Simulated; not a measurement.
Molecular dynamics of Ca₄H₇O₈

The input (input.yaml):

```yaml
accuracy: low
crystal:
  lattice:
    - [-1.810425, 3.135748, 4.91971]
    - [3.62085, 0.0, 4.91971]
    - [3.62085, 6.271496, 0.0]
  atoms:
    - { symbol: Ca, position: [-0.0078926, -0.04767358, -0.00805785] }
    - { symbol: H, position: [0.17985066, 0.36724457, 0.16225793] }
    - { symbol: O, position: [0.34742045, 0.89599046, 0.2525004] }
    - { symbol: O, position: [0.19679616, 0.51391185, 0.07472001] }
    - { symbol: Ca, position: [0.0250577, 0.00886725, 0.47919286] }
    - { symbol: H, position: [0.34511532, 0.07013675, 0.70641469] }
    - { symbol: H, position: [0.06283422, 0.56289803, 0.65570286] }
    - { symbol: O, position: [0.25321367, 0.96479308, 0.71957112] }
    - { symbol: O, position: [0.23968619, 0.54706299, 0.58135657] }
    - { symbol: Ca, position: [0.49210054, 0.48019863, 0.2519938] }
    - { symbol: H, position: [0.89473971, 0.55138548, 0.3516044] }
    - { symbol: H, position: [0.65812555, 0.96887955, 0.39036428] }
    - { symbol: O, position: [0.76681291, 0.49055237, 0.43733299] }
    - { symbol: O, position: [0.76933189, 0.04789602, 0.2847417] }
    - { symbol: Ca, position: [0.55844801, 0.51180563, 0.72827157] }
    - { symbol: H, position: [0.92387044, 0.53232542, 0.96300895] }
    - { symbol: H, position: [0.64878115, 0.89961831, 0.83947052] }
    - { symbol: O, position: [0.7652995, 0.51562598, 0.94799871] }
    - { symbol: O, position: [0.69598357, 0.05376963, 0.80395608] }
basis:
  ecutwfc: 420.0
kpoints:
  mp_grid: { grid: [2, 2, 2] }
hamiltonian:
  xc: pbe
  dispersion: d3bj
scf:
  occupations: { method: fermi_dirac, width: 0.05 }
  lower_state_search: "off"
md:
  timestep: 0.75
  n_steps: 130
  ensemble: nvt_nose_hoover
  temperature: 1920.0
  initial_velocities: maxwell_boltzmann
  seed: 6798
  nose_hoover: { tau: 50.0, chain_length: 5 }
```

Launched with:

```bash
$ dft run input.yaml --threads 1 --pin off --max-ram 3072MiB --backend cpu --events-out ev --progress --plain --runs-dir out
```

It goes on from the last frame of an earlier run, with new velocities.

Output, in part (step lines):

```
md step     0: t =     0.00 fs  T =  1920.0 K  F+E_penalty+E_count = -11932.58597512 eV  E_kin = 4.467226 eV  conserved = -11928.11874956 eV  (19 SCF iters)
[... lines left out ...]
```

The steps, from the saved trajectory:

```tsv
time (fs)	T (K)	potential energy less start (eV)	conserved less start (meV/atom)
0.0	1920	0.000	0.00
3.0	1511	0.974	1.16
6.0	1680	0.548	-0.94
9.0	1490	0.993	-1.32
12.0	1288	1.526	1.25
15.0	1605	0.794	0.30
18.0	1475	1.177	2.97
21.0	1659	0.748	0.79
24.0	1595	0.930	0.49
27.0	1585	0.977	-0.69
30.0	1658	0.868	-0.20
33.0	1476	1.362	0.65
36.0	1918	0.370	-1.16
39.0	1806	0.702	-1.48
42.0	1483	1.573	0.68
45.0	1424	1.780	0.65
48.0	1038	2.788	2.31
51.0	1105	2.678	0.77
54.0	1047	2.906	1.69
57.0	1497	1.939	-0.45
60.0	1832	1.304	0.02
63.0	1603	2.029	2.19
66.0	2099	0.981	-0.57
69.0	1775	1.882	-0.63
72.0	1640	2.384	1.63
75.0	1747	2.232	0.87
78.0	1507	2.939	2.48
81.0	1799	2.324	0.53
84.0	1556	2.975	0.85
87.0	1722	2.668	0.82
90.0	1679	2.795	-1.30
93.0	1543	3.221	1.28
96.0	1442	3.534	2.72
```

All steps were run. The conserved energy stayed within 4.5 meV per atom of its start (net change 1.2 meV per atom), so there is no drift, though single steps change it by up to 98 meV in the whole system, a sign of fast motions only just resolved. The mean temperature of the second half is 17 % below the set value. A run of 0.098 ps of so small a system gives no equilibrium averages. Limits of this set-up: coarse k mesh, odd electron count without spin, low accuracy level.

Mean squared displacements from the first frame to the last, about the centre of mass: Ca 0.15 Å², H 0.46 Å², O 0.21 Å².

Last frame:

```xyz
19
Lattice="-1.8104 3.1357 4.9197 3.6208 0.0000 4.9197 3.6208 6.2715 0.0000" Properties=species:S:1:pos:R:3
Ca -0.011 0.066 -0.248
H 1.578 0.756 2.703
O 3.080 2.397 5.942
O 1.742 0.979 3.657
Ca 1.568 2.859 -0.074
H 2.673 5.059 1.371
H 4.038 4.270 3.045
O 5.278 4.772 6.511
O 3.982 4.360 3.992
Ca 1.946 3.519 4.465
H 1.376 4.404 6.948
H 3.792 4.013 7.756
O 1.484 5.117 6.219
O -0.226 4.187 3.712
Ca 3.678 6.419 5.516
H 3.847 8.259 7.574
H 5.241 7.595 7.882
O 4.129 8.401 6.498
O 1.637 7.308 3.882
```

The run took 16 min on 1 thread of Arm Neoverse V1, with other jobs on the host, peak memory 0.55 GiB.
